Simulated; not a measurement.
# GaO2 (doublet): correlated methods under varied settings at a displaced geometry (v1)

What do other methods and options give for GaO2 (doublet) at this geometry, and how long do they take?

Computed with an electronic-structure code, Gaussian basis. Level: the settings change from run to run.

30 further runs of the same task are left out: 9 for a known fault of the program, 6 that didn't finish, 15 set aside as unsound or not needed. Runs told in other sessions of the task aren't counted.

## 1. The geometry

The geometry is a PBE0/def2-TZVP stationary point (not a proven minimum) with its atoms shifted at random (size 0.040 Å). No spin-orbit coupling is included. The filled d shell of Ga may be among the frozen orbitals whatever the setting's name suggests.

3 atoms, charge 0, spin multiplicity 2.

Atoms are counted from 1 here; the program's logs count them from 0.

Bond lengths: Ga1–O2 1.869 Å, O2–O3 1.337 Å. Angles: Ga1–O2–O3 176.3°.

Coordinates:

```xyz
3
charge 0, multiplicity 2
Ga   -0.0154   -0.0090    1.6906
O    -0.0163   -0.0252   -0.1778
O     0.0317    0.0342   -1.5128
```

## 2. CCSD(T) on ROHF/cc-pVDZ

File in.yaml:

```yaml
crystal:
  periodic: [false, false, false]
  atoms:
    - {symbol: Ga, position_ang: [-0.015433, -0.009008, 1.690640]}
    - {symbol: O, position_ang: [-0.016266, -0.025151, -0.177813]}
    - {symbol: O, position_ang: [0.031698, 0.034159, -1.512827]}
basis:
  gaussian: {orbitals: cc-pVDZ}
magnetization: {spin_polarized: false, initial_magnetization: 1}
correlation: {method: ccsd_t, electrons: valence}
accuracy: high
scf: {omitted_lower_state_checks: [cluster_reference]}
```

On the command line:

```console
dft run in.yaml --threads 1 --pin off --events-out ev --progress --plain --max-ram 2393MiB
```

The log of the run, cut to the lines that bear on the results:

```text
Functional definition: HF
  name "HF"
  cite "Fock, Z. Phys. 61, 126 (1930) doi:10.1007/BF01340294"
  parent pbe
[...]
1047 factors; integrals over basis functions are off by at most 4.4e-9 eV
[...]
mean field -56404.81747469 eV, -2072.8388096366 hartree, gradient 2.2e-11 eV, S^2 0.750000; 6 other end points of the search recorded, 0 dependent functions left out
11 core orbitals not correlated: weight in the atoms' cores, before any rotation towards them, 1.000 or more for the frozen orbitals, at most 0.000 for the correlated occupied ones
reference -56404.81747469 eV, -2072.8388096366 hartree; 13, 12 occupied and 31, 32 virtual orbitals, 1047 factors
second order -10.84682714 eV of doubles, -0.10010074 eV of singles
cycle   1  -10.96067405 eV  change   -1.2e-2 eV  update   1.3e-1
[...]
cycle  28  -11.62952202 eV  change    1.1e-9 eV  update   2.1e-9
perturbative correction -0.38139394 eV, -0.0140159689 hartree
Total energy: -56416.82839066 eV, -2073.2802026571 hartree
Checks for a lower state left out: cluster_reference
```

Wall time 18 s (1 thread of Arm Neoverse V2, shared host).

From the report: correlation -12.0109 eV; T1 0.033; largest double amplitude 0.08.

## 3. CASSCF(3,7)/cc-pVDZ

in.yaml: that of step 2 with these lines changed.

```diff
@@ -9,4 +9,2 @@
 magnetization: {spin_polarized: false, initial_magnetization: 1}
-correlation: {method: ccsd_t, electrons: valence}
-accuracy: high
-scf: {omitted_lower_state_checks: [cluster_reference]}
+correlation: {active_space: {window: {electrons: 3, orbitals: 7}}}
```

The command is unchanged.

The log of the run:

```text
Functional definition: HF
  name "HF"
  cite "Fock, Z. Phys. 61, 126 (1930) doi:10.1007/BF01340294"
  parent pbe
  exchange = exact_x
  correlation = 0
586 factors; integrals over basis functions are off by at most 7.7e-4 eV
mean field evaluation 1: about -56403.0458 eV, gradient 1.8e1 eV
mean field evaluation 2: about -56403.1076 eV, gradient 1.8e1 eV
mean field evaluation 4: about -56404.5981 eV, gradient 2.7e0 eV
mean field evaluation 8: about -56404.7848 eV, gradient 1.4e0 eV
mean field evaluation 16: about -56404.8167 eV, gradient 1.4e-6 eV
mean field evaluation 32: about -56404.8168 eV, gradient 2.5e-1 eV
mean field evaluation 64: about -56404.8170 eV, gradient 1.2e-2 eV
mean field evaluation 96: about -56404.8167 eV, gradient 1.2e-3 eV
mean field -56404.81721991 eV, -2072.8388002733 hartree, gradient 3.8e-6 eV, S^2 0.750000; 6 other end points of the search recorded, 0 dependent functions left out
reference -56404.81721991 eV, -2072.8388002733 hartree; 24, 23 occupied and 31, 32 virtual orbitals, 586 factors
state -56406.11167818 eV, -2072.8863707375 hartree
Total energy: -56406.11167818 eV, -2072.8863707375 hartree
```

It took 32 s on 1 thread of Arm Neoverse V2, shared host.

From the report: 147 determinants; active occupations 1.96, 1.00, 0.04, 0.00, 0.00, 0.00, 0.00.

## 4. CCSD(T)/cc-pVDZ

in.yaml: that of step 3 with these lines changed.

```diff
@@ -7,4 +7,6 @@
 basis:
-  gaussian: {orbitals: cc-pVDZ}
+  gaussian: {orbitals: cc-pVDZ, fitting: {mean_field: def2-universal-jkfit}}
 magnetization: {spin_polarized: false, initial_magnetization: 1}
-correlation: {active_space: {window: {electrons: 3, orbitals: 7}}}
+hamiltonian: {xc: {name: PBE0}}
+correlation: {method: ccsd_t, electrons: valence, diis_vectors: 1}
+output: {forces: true}
```

Launched as before.

The log of the run, cut to the lines that bear on the results:

```text
Functional definition: PBE0
  name "PBE0"
  cite "Adamo & Barone, J. Chem. Phys. 110, 6158 (1999) doi:10.1063/1.478522"
  cite "Perdew, Burke & Ernzerhof, Phys. Rev. Lett. 77, 3865 (1996) doi:10.1103/PhysRevLett.77.3865"
  parent pbe
[...]
420 factors; integrals over basis functions are off by at most 9.0e-2 eV
[...]
mean field -56456.86605952 eV, -2074.7515598492 hartree, gradient 1.0e-10 eV, S^2 0.750000; 3 other end points of the search recorded, 0 dependent functions left out
[...]
11 core orbitals not correlated: weight in the atoms' cores, before any rotation towards them, 1.000 or more for the frozen orbitals, at most 0.000 for the correlated occupied ones
reference -56403.92722501 eV, -2072.8060935641 hartree; 13, 12 occupied and 31, 32 virtual orbitals, 420 factors
second order -12.20296203 eV of doubles, -0.66288814 eV of singles
cycle   1  -11.65253560 eV  change     1.2e0 eV  update   1.6e-1
[...]
cycle   7  -12.40577872 eV  change    3.6e-9 eV  update   2.5e-9
perturbative correction -0.48524993 eV, -0.0178326060 hartree
[...]
Total energy: -56416.81825366 eV, -2073.2798301291 hartree
Atom 0 at    -0.015433    -0.009008     1.690640 Å, force     0.008295     0.012327     0.028253 eV/Å
Atom 1 at    -0.016266    -0.025151    -0.177813 Å, force    -0.001675    -0.006719    -0.535143 eV/Å
Atom 2 at     0.031698     0.034159    -1.512827 Å, force    -0.006620    -0.005608     0.506889 eV/Å
Dipole moment:     0.003556     0.010056     0.609454 e Å
```

It took 93 s on 1 thread of Arm Neoverse V2, shared host; peak memory 0.26 GiB.

From the report: correlation -12.8910 eV; T1 0.014; largest double amplitude 0.07. The orbitals are Kohn-Sham ones, so correlation energy and T1 don't compare with those on Hartree-Fock orbitals.

## 5. All runs side by side


```csv
level,correlated,functions,energy (eV),from UCCSDT(Q) (meV),time
CCSD(T) on ROHF/cc-pVDZ,valence,55,-56416.8284,,18 s
"CASSCF(3,7)/cc-pVDZ",,55,-56406.1117,10308.0,32 s
CCSD(T)/cc-pVDZ (on PBE0 orbitals),valence,55,-56416.8183,,93 s
```

## 6. Outcome

| quantity | value |
| --- | --- |
| runs | 3 |
| quickest | CCSD(T) on ROHF/cc-pVDZ, 18 s |
| slowest | CCSD(T)/cc-pVDZ (on PBE0 orbitals), 93 s |

**Reading.** Total energies in different bases, with other cores or another treatment of relativity can't be set against each other. CCSD(T)/cc-pVDZ (on PBE0 orbitals) took 5 times as long as CCSD(T) on ROHF/cc-pVDZ; the jobs differ in more than the method. Hartree-Fock, CASSCF and CASCI lack dynamic correlation by design.
